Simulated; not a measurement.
# TaBi3O7: a trial structure relaxed, part 2 of 3

Aim: relax TaBi3O7 from this start, structure listed in a database for this formula (Cm, No. 8), and see where it ends.

DFT PBE, scalar-relativistic, plane waves, PAW.

## 3. Full relaxation

The input, input.yaml:

```yaml
crystal:
  lattice:
    - [3.454258, -1.885307, 0.0]
    - [3.454258, 1.885307, 0.0]
    - [-2.321943, 0.0, 12.692718]
  atoms:
    - { symbol: Ta, position: [0.547153, 0.547153, 0.505708] }
    - { symbol: Bi, position: [0.004554, 0.004554, 0.014534] }
    - { symbol: Bi, position: [0.249649, 0.249649, 0.737684] }
    - { symbol: Bi, position: [0.754544, 0.754544, 0.27439] }
    - { symbol: O, position: [0.533006, 0.533006, 0.659807] }
    - { symbol: O, position: [0.815356, 0.815356, 0.469713] }
    - { symbol: O, position: [0.923607, 0.923607, 0.824506] }
    - { symbol: O, position: [0.060272, 0.060272, 0.197466] }
    - { symbol: O, position: [0.161787, 0.161787, 0.545435] }
    - { symbol: O, position: [0.453309, 0.453309, 0.353195] }
    - { symbol: O, position: [0.683565, 0.683565, 0.030188] }
basis:
  ecutwfc: 420
kpoints:
  mp_grid: { grid: [8, 8, 2] }
hamiltonian:
  xc: pbe
scf:
  occupations: { method: gaussian, width: 0.02 }
output:
  forces: true
  stress: true
  eigenvalues: true
  write_density: true
  write_potential: true
  elf: true
  volumetric_format: npy
relax:
  adjacent_minimum: "off"
  f_tol: 0.01
  max_steps: 80
  cell: { stress_tol: 0.05 }
```

Command:

```bash
> dft run input.yaml --threads 1 --pin off --max-ram 2560MiB --backend cpu --events-out ev --progress --plain --runs-dir out
```

What it wrote:

```text
Warning: RAYON_NUM_THREADS=1 ignored (pool sized by the plan → 1); use --threads N
Engine: dft, x86_64-unknown-linux-gnu
Pseudopotentials: kind: paw
Pseudopotential: Ta, paw, valence charge 13, recommended cutoff 420 eV (normal), Ta.paw
Pseudopotential: Bi, paw, valence charge 15, recommended cutoff 420 eV (normal), Bi.paw
Pseudopotential: O, paw, valence charge 6, recommended cutoff 420 eV (normal), O.paw
Functional definition: PBE
  parameter kappa = 0.804
  parameter beta = 0.06672455060314922
  exchange = pbe_x(kappa = kappa, mu = beta*pi^2/3)
  correlation = pbe_c(beta = beta)
Crystal: 11 atoms, lattice volume = 165.319 Å³
Basis set: ecut = 420 eV, 3249 PW (Γ), exchange–correlation on 54×54×180 points (8 copies of the dense FFT grid, shifted against one another)
Bands: 61, of which v1, the nominal top of the filled ones, is band 50 counted from 1 (49 counted from 0)
Symmetry: 2 space group operations
Space group: Cm (ITA 8), of the structure as read, at distance tolerance 5.5e-5 Å
k-points: 42 of 128 (time reversal used)
Non-local potential: Ta, projectors of the file, l = 0: 3, l = 1: 2, l = 2: 2, l = 3: 1
Non-local potential: Bi, projectors of the file, l = 0: 2, l = 1: 2, l = 2: 2, l = 3: 2
Non-local potential: O, projectors of the file, l = 0: 2, l = 1: 2, l = 2: 1
PAW form: soft (Blöchl's): semilocal exchange-correlation on the pseudo side does not see the compensation charge
PAW one-centre angular grid: Ta, 590 points (default); XC on 64 Gauss nodes
PAW one-centre angular grid: Bi, 590 points (default); XC on 64 Gauss nodes
PAW one-centre angular grid: O, 110 points (default); XC on 64 Gauss nodes
Initial density: superposition of atomic densities (neutral atoms: chi_scale 0, normalization atom), corrected by the library's trained network
Initial wavefunctions: pseudopotential atomic-orbital guess
Functional: x = pbe(κ = 0.804, μ = 0.2195149727645171), c = pbe(β = 0.06672455060314922)
SCF iter   1: F=—  HF=-51094.291024 eV  |F-HF|=—  |Δ(HF+E_count)|=         —  Δρ=4.85e-3  dr2=1.44e-1  ethr=1.77e-3  ⟨swp⟩=6.0  Hψ=9948  notcnv=0
preconditioner: auto → Resta (q_TF=auto, 2.509 Å⁻¹)  ε∞=4.0  [insulator: Δε(μ)=1.758 eV  Ē_g=16.100 eV  σ=0.020 eV  W_gap=1.00  n_scr=48 (ndim 8)  ℏωp=27.7 eV  f_vac=0.060  D(μ)=0.00/eV (n_scr^D=0)  ε∞_Penn≈4.0]
SCF iter   2: F=—  HF=-51094.275499 eV  |F-HF|=—  |Δ(HF+E_count)|=   1.55e-2  Δρ=3.20e-3  dr2=1.43e-2  ethr=1.44e-4  ⟨swp⟩=2.2  Hψ=3582  notcnv=0  defer=226
SCF iter   3: F=—  HF=-51094.274181 eV  |F-HF|=—  |Δ(HF+E_count)|=   1.32e-3  Δρ=1.31e-3  dr2=4.58e-3  ethr=1.43e-5  ⟨swp⟩=2.0  Hψ=3791  notcnv=0  defer=226
SCF iter   4: F=—  HF=-51094.274199 eV  |F-HF|=—  |Δ(HF+E_count)|=   1.83e-5  Δρ=6.65e-4  dr2=9.88e-4  ethr=4.58e-6  ⟨swp⟩=2.0  Hψ=3133  notcnv=0  defer=226
SCF iter   5: F=—  HF=-51094.274371 eV  |F-HF|=—  |Δ(HF+E_count)|=   1.72e-4  Δρ=4.24e-4  dr2=3.16e-4  ethr=9.88e-7  ⟨swp⟩=2.0  Hψ=3367  notcnv=0  defer=226
SCF iter   6: F=—  HF=-51094.274401 eV  |F-HF|=—  |Δ(HF+E_count)|=   2.99e-5  Δρ=1.24e-4  dr2=2.83e-5  ethr=3.16e-7  ⟨swp⟩=2.0  Hψ=3596  notcnv=0  defer=226
SCF iter   7: F=—  HF=-51094.274494 eV  |F-HF|=—  |Δ(HF+E_count)|=   9.35e-5  Δρ=6.21e-5  dr2=6.91e-6  ethr=2.83e-8  ⟨swp⟩=2.0  Hψ=3594  notcnv=0  defer=226
SCF iter   8: F=—  HF=-51094.274497 eV  |F-HF|=—  |Δ(HF+E_count)|=   2.37e-6  Δρ=3.06e-5  dr2=1.56e-6  ethr=6.91e-9  ⟨swp⟩=2.0  Hψ=3620  notcnv=0  defer=226
SCF iter   9: F=—  HF=-51094.274497 eV  |F-HF|=—  |Δ(HF+E_count)|=   5.64e-7  Δρ=1.01e-5  dr2=1.81e-7  ethr=1.56e-9  ⟨swp⟩=2.0  Hψ=3378  notcnv=0  defer=226
SCF iter  10: F=—  HF=-51094.274497 eV  |F-HF|=—  |Δ(HF+E_count)|=   1.42e-7  Δρ=7.84e-6  dr2=1.06e-7  ethr=1.00e-10  ⟨swp⟩=15.1  Hψ=20388  notcnv=0
SCF iter  11: F=-51094.274497 eV  HF=-51094.274497 eV  |F-HF|=2.83e-9  |Δ(HF+E_count)|=  7.64e-10  Δρ=1.59e-6  dr2=3.99e-9  ethr=1.00e-10  ⟨swp⟩=9.2  Hψ=16000  notcnv=0
SCF 1 converged in 11 iterations: F = -51094.274497 eV  dr2 = 3.99e-9
relax step   1: F+E_penalty+E_count = -51094.27449740 eV  Δ(F+E_penalty+E_count) = +0.000e0 eV  max|allowed force component| = 1.661e-1 eV/Å  Δτ_max = 0.0000 Å  P = +0.033 GPa  Ω = 165.319 Å³  (11 SCF iters, dr2 threshold 1.00e-7 eV, accepted)
[... from here on, the SCF cycles and remarks between the steps are left out ...]
relax step   2: F+E_penalty+E_count = -51094.27922872 eV  Δ(F+E_penalty+E_count) = -4.731e-3 eV  max|allowed force component| = 1.611e-1 eV/Å  Δτ_max = 0.0701 Å  P = -0.420 GPa  Ω = 166.467 Å³  energy of the carried Pulay correction = -3.789e-3 eV  (8 SCF iters, dr2 threshold 1.10e-6 eV, accepted)
relax step   3: F+E_penalty+E_count = -51094.28425473 eV  Δ(F+E_penalty+E_count) = -5.026e-3 eV  max|allowed force component| = 1.018e-1 eV/Å  Δτ_max = 0.0288 Å  P = -0.169 GPa  Ω = 166.344 Å³  energy of the carried Pulay correction = -3.382e-3 eV  (6 SCF iters, dr2 threshold 1.10e-6 eV, accepted)
relax step   4: F+E_penalty+E_count = -51094.28768314 eV  Δ(F+E_penalty+E_count) = -3.428e-3 eV  max|allowed force component| = 8.257e-2 eV/Å  Δτ_max = 0.0321 Å  P = +0.076 GPa  Ω = 166.239 Å³  energy of the carried Pulay correction = -3.038e-3 eV  (7 SCF iters, dr2 threshold 6.48e-7 eV, accepted)
relax step   5: F+E_penalty+E_count = -51094.28920745 eV  Δ(F+E_penalty+E_count) = -1.524e-3 eV  max|allowed force component| = 7.194e-2 eV/Å  Δτ_max = 0.0244 Å  P = -0.166 GPa  Ω = 166.778 Å³  energy of the carried Pulay correction = -4.807e-3 eV  (7 SCF iters, dr2 threshold 4.26e-7 eV, accepted)
relax step   6: F+E_penalty+E_count = -51094.29060494 eV  Δ(F+E_penalty+E_count) = -1.397e-3 eV  max|allowed force component| = 9.913e-2 eV/Å  Δτ_max = 0.0584 Å  P = +0.080 GPa  Ω = 167.369 Å³  energy of the carried Pulay correction = -6.744e-3 eV  (8 SCF iters, dr2 threshold 3.23e-7 eV, accepted)
relax step   7: F+E_penalty+E_count = -51094.29155881 eV  Δ(F+E_penalty+E_count) = -9.539e-4 eV  max|allowed force component| = 7.159e-2 eV/Å  Δτ_max = 0.0177 Å  P = -0.001 GPa  Ω = 167.483 Å³  energy of the carried Pulay correction = -7.118e-3 eV  (6 SCF iters, dr2 threshold 6.14e-7 eV, accepted)
relax step   8: F+E_penalty+E_count = -51094.28998072 eV  Δ(F+E_penalty+E_count) = +1.578e-3 eV  max|allowed force component| = 1.008e-1 eV/Å  Δτ_max = 0.0230 Å  P = -0.109 GPa  Ω = 167.902 Å³  energy of the carried Pulay correction = -8.484e-3 eV  (7 SCF iters, dr2 threshold 3.20e-7 eV, rejected (line search))
relax step   9: F+E_penalty+E_count = -51094.29261394 eV  Δ(F+E_penalty+E_count) = -1.055e-3 eV  max|allowed force component| = 4.841e-2 eV/Å  Δτ_max = 0.0112 Å  P = -0.082 GPa  Ω = 167.570 Å³  energy of the carried Pulay correction = -7.401e-3 eV  (12 SCF iters, accepted)
relax step  10: F+E_penalty+E_count = -51094.29307614 eV  Δ(F+E_penalty+E_count) = -4.622e-4 eV  max|allowed force component| = 3.941e-2 eV/Å  Δτ_max = 0.0149 Å  P = +0.055 GPa  Ω = 167.518 Å³  energy of the carried Pulay correction = -7.232e-3 eV  (7 SCF iters, dr2 threshold 1.46e-7 eV, accepted)
relax step  11: F+E_penalty+E_count = -51094.29295541 eV  Δ(F+E_penalty+E_count) = +1.207e-4 eV  max|allowed force component| = 1.465e-2 eV/Å  Δτ_max = 0.0031 Å  P = -0.001 GPa  Ω = 167.601 Å³  energy of the carried Pulay correction = -7.501e-3 eV  (6 SCF iters, dr2 threshold 9.71e-8 eV, accepted)
relax step  12: F+E_penalty+E_count = -51094.29294753 eV  Δ(F+E_penalty+E_count) = +7.884e-6 eV  max|allowed force component| = 1.258e-2 eV/Å  Δτ_max = 0.0021 Å  P = -0.007 GPa  Ω = 167.617 Å³  energy of the carried Pulay correction = -7.553e-3 eV  (6 SCF iters, dr2 threshold 1.34e-8 eV, accepted)
relax step  13: F+E_penalty+E_count = -51094.29295658 eV  Δ(F+E_penalty+E_count) = -9.048e-6 eV  max|allowed force component| = 6.075e-3 eV/Å  Δτ_max = 0.0021 Å  P = -0.005 GPa  Ω = 167.619 Å³  energy of the carried Pulay correction = -7.562e-3 eV  (6 SCF iters, dr2 threshold 9.89e-9 eV, accepted)
relax step  14: F+E_penalty+E_count = -51094.30306938 eV  Δ(F+E_penalty+E_count) = -1.011e-2 eV  max|allowed force component| = 6.761e-3 eV/Å  Δτ_max = 0.0000 Å  P = +0.096 GPa  Ω = 167.619 Å³  stress off target by 2.29e-1 GPa  SCF on the basis re-selected at this cell (its energy is not comparable with the rows above)  (8 SCF iters)
relax step  15: F+E_penalty+E_count = -51094.30281994 eV  Δ(F+E_penalty+E_count) = +2.494e-4 eV  max|allowed force component| = 3.788e-2 eV/Å  Δτ_max = 0.0098 Å  P = +0.114 GPa  Ω = 167.720 Å³  energy of the carried Pulay correction = -3.420e-4 eV  (6 SCF iters, dr2 threshold 1.31e-7 eV, accepted)
relax step  16: F+E_penalty+E_count = -51094.30190084 eV  Δ(F+E_penalty+E_count) = +9.191e-4 eV  max|allowed force component| = 1.615e-2 eV/Å  Δτ_max = 0.0119 Å  P = -0.076 GPa  Ω = 168.087 Å³  energy of the carried Pulay correction = -1.577e-3 eV  (7 SCF iters, dr2 threshold 1.40e-7 eV, accepted)
relax step  17: F+E_penalty+E_count = -51094.30231730 eV  Δ(F+E_penalty+E_count) = -4.165e-4 eV  max|allowed force component| = 1.046e-2 eV/Å  Δτ_max = 0.0025 Å  P = +0.005 GPa  Ω = 167.981 Å³  energy of the carried Pulay correction = -1.228e-3 eV  (6 SCF iters, dr2 threshold 3.29e-8 eV, accepted)
relax step  18: F+E_penalty+E_count = -51094.30232397 eV  Δ(F+E_penalty+E_count) = -6.670e-6 eV  max|allowed force component| = 3.955e-3 eV/Å  Δτ_max = 0.0013 Å  P = +0.016 GPa  Ω = 167.984 Å³  energy of the carried Pulay correction = -1.240e-3 eV  (6 SCF iters, dr2 threshold 6.83e-9 eV, accepted)
relax step  19: F+E_penalty+E_count = -51094.30373489 eV  Δ(F+E_penalty+E_count) = -1.411e-3 eV  max|allowed force component| = 3.901e-3 eV/Å  Δτ_max = 0.0000 Å  P = +0.030 GPa  Ω = 167.984 Å³  stress off target by 5.12e-2 GPa  SCF on the basis re-selected at this cell (its energy is not comparable with the rows above)  (6 SCF iters)
relax step  20: F+E_penalty+E_count = -51094.30342255 eV  Δ(F+E_penalty+E_count) = +3.123e-4 eV  max|allowed force component| = 4.117e-3 eV/Å  Δτ_max = 0.0026 Å  P = -0.002 GPa  Ω = 168.085 Å³  energy of the carried Pulay correction = -3.392e-4 eV  (7 SCF iters, dr2 threshold 6.56e-9 eV, accepted)
relax step  21: F+E_penalty+E_count = -51094.30383340 eV  Δ(F+E_penalty+E_count) = -4.108e-4 eV  max|allowed force component| = 4.121e-3 eV/Å  Δτ_max = 0.0000 Å  P = -0.000 GPa  Ω = 168.085 Å³  stress off target by 8.61e-3 GPa  SCF on the basis re-selected at this cell (its energy is not comparable with the rows above)  (5 SCF iters)
basis re-selected at this cell: Δ(F+E_penalty+E_count) = -4.108e-4 eV, ΔP = +0.002 GPa vs the last step (what re-selecting the basis moved, of the pressure what is left beyond the Pulay correction that the steps carried, after the strain that the cell walked since its last selection, with what the two solves' SCF thresholds leave and, on support functions, any second-order correction that the steps lacked; it is no measure of the basis error at this ecutwfc). This SCF's stress stands 8.61e-3 GPa from its target on what of the cell is left free (relax.cell.stress_tol is 5.00e-2 GPa) and its largest allowed force component is 4.12e-3 eV/Å (relax.f_tol is 1.00e-2 eV/Å): within both
SCF converged after 5 iterations
Free energy (F): -51094.303833 eV
Harris-Foulkes:  -51094.303833 eV  (|F-HF|=1.60e-10)
Internal energy: -51094.303833 eV  (E = F + TS)
E sigma→0 (E₀):  -51094.303833 eV
Fermi energy:    10.850742 eV
--- Per-component energies (eV) ---
  E_band       = -463.881314
  E_kinetic    = 2485.915455
  E_local      = -8197.856434  (includes V_loc(G=0)·N_el)
  E_nonlocal   = 2042.779033
  E_hartree    = 2860.931634
  E_xc         = -1191.465063
  E_vxc        = -1298.121874  (∫ρ·V_xc dr)
  E_paw        = -41488.935517  (= ΣΔE_a)
  E_vpaw       = -1218.476621  (= ΣTr[D̂ρ^β])
  E_aug_tail   = 0.015684  (compensation charges beyond the density's cutoff)
  E_ewald      = -7605.688626
  E_smearing   = -0.000000  (= −TS)
  E_closure    = -0.000000  (closes the sum)
  Σ components = -51094.303833   (vs F -51094.303833, Δ=0.00e0)
--- Forces (eV/Å), atoms counted from 1 ---
  atom   1  Ta     0.00281448     0.00000000     0.00224410
  atom   2  Bi    -0.00058313    -0.00000000    -0.00002107
  atom   3  Bi     0.00052101     0.00000000    -0.00060307
  atom   4  Bi     0.00053990     0.00000000     0.00295538
  atom   5  O      0.00153000    -0.00000000     0.00104878
  atom   6  O     -0.00286041     0.00000000    -0.00027083
  atom   7  O     -0.00161685     0.00000000     0.00085446
  atom   8  O      0.00081230    -0.00000000    -0.00323115
  atom   9  O     -0.00036387     0.00000000     0.00030440
  atom  10  O     -0.00152328     0.00000000    -0.00412094
  atom  11  O      0.00072896     0.00000000     0.00083666
  max |Σ_I F_I| component: 3.29e-6 eV/Å
--- Stress (GPa, compression-positive) ---
        0.007432       0.000000      -0.003991
        0.000000      -0.003857       0.000000
       -0.003991       0.000000      -0.004964
  P = ⅓ Tr σ = -0.0005 GPa (-0.005 kbar)
--- Band table (eV; the first three rows and the last of 42) ---
  k-point 0: bands = ["-58.7080", "-25.2616", "-25.1738", "-25.1044", "-12.7768", "-12.7273", "-12.6979", "-12.6867", "-12.6848", "-12.6625", "-12.6550", "-12.6462", "-12.6427", "-12.6254", "-12.5820", "-12.5709", "-12.5581", "-12.5500", "-12.5468", "-9.0741", "-8.5257", "-8.1799", "-7.7994", "-7.0706", "-6.8622", "-6.6567", "0.6171", "1.0147", "1.8583", "4.4841", "4.5470", "5.1892", "5.5656", "5.8277", "6.0482", "6.3240", "6.4452", "6.7100", "6.7900", "6.9662", "7.2527", "7.2927", "7.3717", "7.5026", "7.8987", "8.2123", "8.4546", "8.4898", "8.8519", "8.9248", "11.8080", "12.6145", "13.2440", "13.3843", "13.9704", "14.2577", "14.2934", "14.8054", "14.9905", "15.1445", "15.1495"]
[... 3 lines left out ...]
--- Relaxed structure (18 steps of the walk, 17 accepted, 3 SCFs on fresh bases) ---
  F+E_penalty+E_count = -51094.30383340 eV   max|allowed force component| = 4.121e-3 eV/Å   (the final SCF, on the basis selected at the relaxed cell)
  cell:  # Å, volume = 168.0850 Å³
    - [3.5297255356913486, -1.8658051452018103, -0.02501571023420271]
    - [3.5297255356913486, 1.8658051452018103, -0.02501571023420271]
    - [-2.4645926433671796, 0.0, 12.778673830429904]
  atoms:
    - { symbol: Ta, position: [0.5538937292043427, 0.5538937292043427, 0.5064591965779044] }
    - { symbol: Bi, position: [-0.006924878481529111, -0.006924878481529111, 0.015066798498732128] }
    - { symbol: Bi, position: [0.27770934613964626, 0.27770934613964626, 0.7376218932017773] }
    - { symbol: Bi, position: [0.7381071948786797, 0.7381071948786797, 0.27789898356717546] }
    - { symbol: O, position: [0.5336679214759655, 0.5336679214759655, 0.6579065955894903] }
    - { symbol: O, position: [0.8151527338987374, 0.8151527338987374, 0.47038521664538174] }
    - { symbol: O, position: [0.9260616879625119, 0.9260616879625119, 0.8257928410254082] }
    - { symbol: O, position: [0.061483896790095895, 0.061483896790095895, 0.1982331782521627] }
    - { symbol: O, position: [0.15963853739777065, 0.15963853739777065, 0.5451999305983942] }
    - { symbol: O, position: [0.4582661915190684, 0.4582661915190684, 0.35500541873985925] }
    - { symbol: O, position: [0.6697456392147114, 0.6697456392147114, 0.023055947303713683] }
```

It took 13 min on 1 thread of Intel Xeon Platinum 8488C (Sapphire Rapids), shared host; peak memory 0.68 GiB.

The steps of the relaxation:

| step | E - E(step 1) (eV/cell) | largest force component (eV/Å) | pressure (GPa) | volume (Å³) |
| --- | --- | --- | --- | --- |
| 1 | 0.0000 | 0.1661 | 0.03 | 165.32 |
| 2 | -0.0047 | 0.1611 | -0.42 | 166.47 |
| 3 | -0.0098 | 0.1018 | -0.17 | 166.34 |
| 4 | -0.0132 | 0.0826 | 0.08 | 166.24 |
| 5 | -0.0147 | 0.0719 | -0.17 | 166.78 |
| 6 | -0.0161 | 0.0991 | 0.08 | 167.37 |
| 7 | -0.0171 | 0.0716 | 0.00 | 167.48 |
| 8 | -0.0155 | 0.1008 | -0.11 | 167.90 |
| 9 | -0.0181 | 0.0484 | -0.08 | 167.57 |
| 10 | -0.0186 | 0.0394 | 0.05 | 167.52 |
| 11 | -0.0185 | 0.0146 | 0.00 | 167.60 |
| 12 | -0.0185 | 0.0126 | -0.01 | 167.62 |
| 13 | -0.0185 | 0.0061 | -0.01 | 167.62 |
| 14 | -0.0286 | 0.0068 | 0.10 | 167.62 |
| 15 | -0.0283 | 0.0379 | 0.11 | 167.72 |
| 16 | -0.0274 | 0.0161 | -0.08 | 168.09 |
| 17 | -0.0278 | 0.0105 | 0.01 | 167.98 |
| 18 | -0.0278 | 0.0040 | 0.02 | 167.98 |
| 19 | -0.0292 | 0.0039 | 0.03 | 167.98 |
| 20 | -0.0289 | 0.0041 | 0.00 | 168.09 |
| 21 | -0.0293 | 0.0041 | 0.00 | 168.09 |

Step 1 is the start. Steps 14, 19, 21 each repeat the geometry before them on a plane-wave basis chosen anew, so the energy can jump there without any move. Step 8 was tried and not accepted.

Lengths and angles in the start's conventional setting:

|  | before | after | change |
| --- | --- | --- | --- |
| a (Å) | 6.909 | 7.060 | +2.2 % |
| b (Å) | 3.771 | 3.732 | -1.0 % |
| c (Å) | 12.903 | 13.014 | +0.9 % |
| β (°) | 100.37 | 101.32 | +1.0 % |
| volume (Å³/atom) | 15.03 | 15.28 | +1.7 % |
| shortest distance (Å) | 1.958 | 1.954 | -0.2 % |
| space group (0.01 Å) | Cm | Cm | same |

Forces and stress were held to the start's 2 operations: a distortion of lower symmetry was not tested.

Axes a, b and c in the maps are those of this run's conventional cell (a, b, c = 7.060, 3.732, 13.014 Å).

Density in a lattice plane of the grid's cell (edges 7.06 and 13.01 Å, at 0.000 of the third edge), which holds Ta and Bi and O.

Ten even steps from '0' (0.01 e/Å³) to '9' (7.44 e/Å³):
```
73005500000004
00000000000000
10000000000002
50000000000029
00158300000011
00178200100000
00010017810000
00000003200000
00571022000000
00541356100121
00000242000692
00000011000110
00000178100000
00000032026500
00000000059600
16300000012000
37200000000000
00000000000000
11000000000000
97104710000004
```
Columns run along the first of these edges and rows up along the second, over one cell in 14 and 20 even steps from the bottom left corner. Atoms in the plane (fractional): Ta at (0.45, 0.49), Bi at (0.01, 0.98), Bi at (0.72, 0.26), Bi at (0.26, 0.72), O at (0.47, 0.34), O at (0.18, 0.53), O at (0.07, 0.17), O at (0.94, 0.80), O at (0.84, 0.45), O at (0.54, 0.64), O at (0.33, 0.98).

ELF in the same plane.

Values, 12 rows by 6 columns:
```
0.38 0.15 0.81 0.08 0.01 0.21
0.81 0.07 0.17 0.02 0.01 0.69
0.69 0.48 0.28 0.08 0.05 0.64
0.03 0.47 0.37 0.78 0.72 0.03
0.03 0.76 0.22 0.54 0.18 0.03
0.09 0.72 0.44 0.52 0.05 0.82
0.11 0.14 0.11 0.39 0.11 0.77
0.02 0.02 0.67 0.58 0.26 0.33
0.28 0.42 0.09 0.17 0.13 0.51
0.83 0.82 0.02 0.04 0.36 0.13
0.22 0.13 0.23 0.04 0.01 0.04
0.17 0.24 0.66 0.28 0.03 0.32
```
Columns run along the first of these edges and rows up along the second, over one cell in 6 and 12 even steps from the bottom left corner. Atoms in the plane (fractional): Ta at (0.45, 0.49), Bi at (0.01, 0.98), Bi at (0.72, 0.26), Bi at (0.26, 0.72), O at (0.47, 0.34), O at (0.18, 0.53), O at (0.07, 0.17), O at (0.94, 0.80), O at (0.84, 0.45), O at (0.54, 0.64), O at (0.33, 0.98).

Both are smooth fields of the valence electrons: close to the nuclei they are not physical.

Maxima of ELF outside the ion cores: 0.86 in the shell around O, 0.6 Å from O; 0.86 beside O, off the lines to its neighbours, 0.7 Å from O.

[end of part 2 of 3]
